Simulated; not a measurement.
Program: an electronic-structure code.

The input (input.yaml):

```yaml
crystal:
  lattice:
    - [-3.585, -6.209402, 0.0]
    - [5.3775, -3.104701, 0.0]
    - [0.0, 0.0, 5.735]
  atoms:
    - { symbol: Fe, position: [0.75000976, 0.51197381, -0.04521497], spin: 2.44 }
    - { symbol: Cl, position: [0.5056917, 0.33785968, 0.22217087], spin: 0.19 }
    - { symbol: Cl, position: [0.48816079, 0.67358557, 0.76561637], spin: 0.14 }
    - { symbol: Fe, position: [0.4906683, 0.00586738, 0.0069093], spin: 3.56 }
    - { symbol: Cl, position: [0.24988601, 0.83098373, 0.23075812], spin: 0.19 }
    - { symbol: Cl, position: [0.24988491, 0.16536781, 0.7613313], spin: 0.19 }
    - { symbol: Fe, position: [0.24998242, 0.47997155, 0.00380123], spin: 3.55 }
    - { symbol: Cl, position: [-0.00574734, 0.33774202, 0.22205295], spin: 0.19 }
    - { symbol: Cl, position: [0.01173868, 0.67345271, 0.7654739], spin: 0.14 }
    - { symbol: Fe, position: [0.00897349, 0.00547167, 0.00682774], spin: 3.57 }
    - { symbol: Cl, position: [0.74985361, 0.82888851, 0.21482989], spin: 0.18 }
    - { symbol: Cl, position: [0.74990128, 0.15611252, 0.76796748], spin: 0.13 }
    - { symbol: H, position: [0.74961099, 0.49676913, 0.69160353], spin: -0.11 }
magnetization:
  spin_polarized: true
total_charge: 1
basis:
  ecutwfc: 420.0
kpoints:
  mp_grid: { grid: [2, 2, 2] }
hamiltonian:
  xc: pbesol
scf:
  occupations: { method: fermi_dirac, width: 0.05 }
  lower_state_search: "off"
  max_iter: 92
neb:
  images: 7
  f_tol: 0.05
  initial_path: idpp
  max_iterations: 8
  optimiser: fire
  final_atoms:
    - { symbol: Fe, position: [0.75092093, 0.48996926, 0.04609462] }
    - { symbol: Cl, position: [0.48904942, 0.32754645, 0.23466466] }
    - { symbol: Cl, position: [0.5066812, 0.66350531, 0.77848548] }
    - { symbol: Fe, position: [0.49139696, -0.00386723, -0.00666675] }
    - { symbol: Cl, position: [0.25126966, 0.83529196, 0.23857508] }
    - { symbol: Cl, position: [0.25127417, 0.17023402, 0.76796092] }
    - { symbol: Fe, position: [0.2509107, 0.51959719, -0.00449381] }
    - { symbol: Cl, position: [0.01298816, 0.32746043, 0.23444132] }
    - { symbol: Cl, position: [-0.00466431, 0.66341895, 0.77829926] }
    - { symbol: Fe, position: [0.01139621, -0.0044201, -0.00669628] }
    - { symbol: Cl, position: [0.75120784, 0.84510516, 0.23250443] }
    - { symbol: Cl, position: [0.75130893, 0.17249469, 0.78626337] }
    - { symbol: H, position: [0.75099567, 0.51044484, 0.30890904] }
  order_check: false
  n_images: 5
```

Launched with:

```bash
$ dft run input.yaml --threads 2 --pin off --max-ram 5120MiB --backend cpu --events-out ev --progress --plain --runs-dir out
```

What does the program answer?

The input was rejected before any iteration.

```
Error: YAML parse error: error: line 54 column 3: unknown field `n_images`, expected one of images, spring, climbing, order_check, relax_end_points, f_tol, exx_force_gate, max_iterations, max_displacement, density_extrapolation, optimiser, initial_path, freeze_fraction, magnetization_jump, magnetization_bend, levels_near_fermi, parallel_images, constraints, final_atoms
  --> <input>:54:3
   |
52 |     - { symbol: H, position: [0.75099567, 0.51044484, 0.30890904] }
53 |   order_check: false
54 |   n_images: 5
   |   ^ unknown field `n_images`, expected one of images, spring, climbing, order_check, relax_end_points, f_tol, exx_force_gate, max_iterations, max_displacement, density_extrapolation, optimiser, initial_path, freeze_fraction, magnetization_jump, magnetization_bend, levels_near_fermi, parallel_images, constraints, final_atoms
55 | checkpoint: { write: ck, compress: false, write_wavefunctions: fals…
```

The PBEsol path search behind this (13 atoms in its input) lasted 0.02 s of wall time on 2 threads of Arm Neoverse V1. The host was shared with other jobs. The program was a development build.
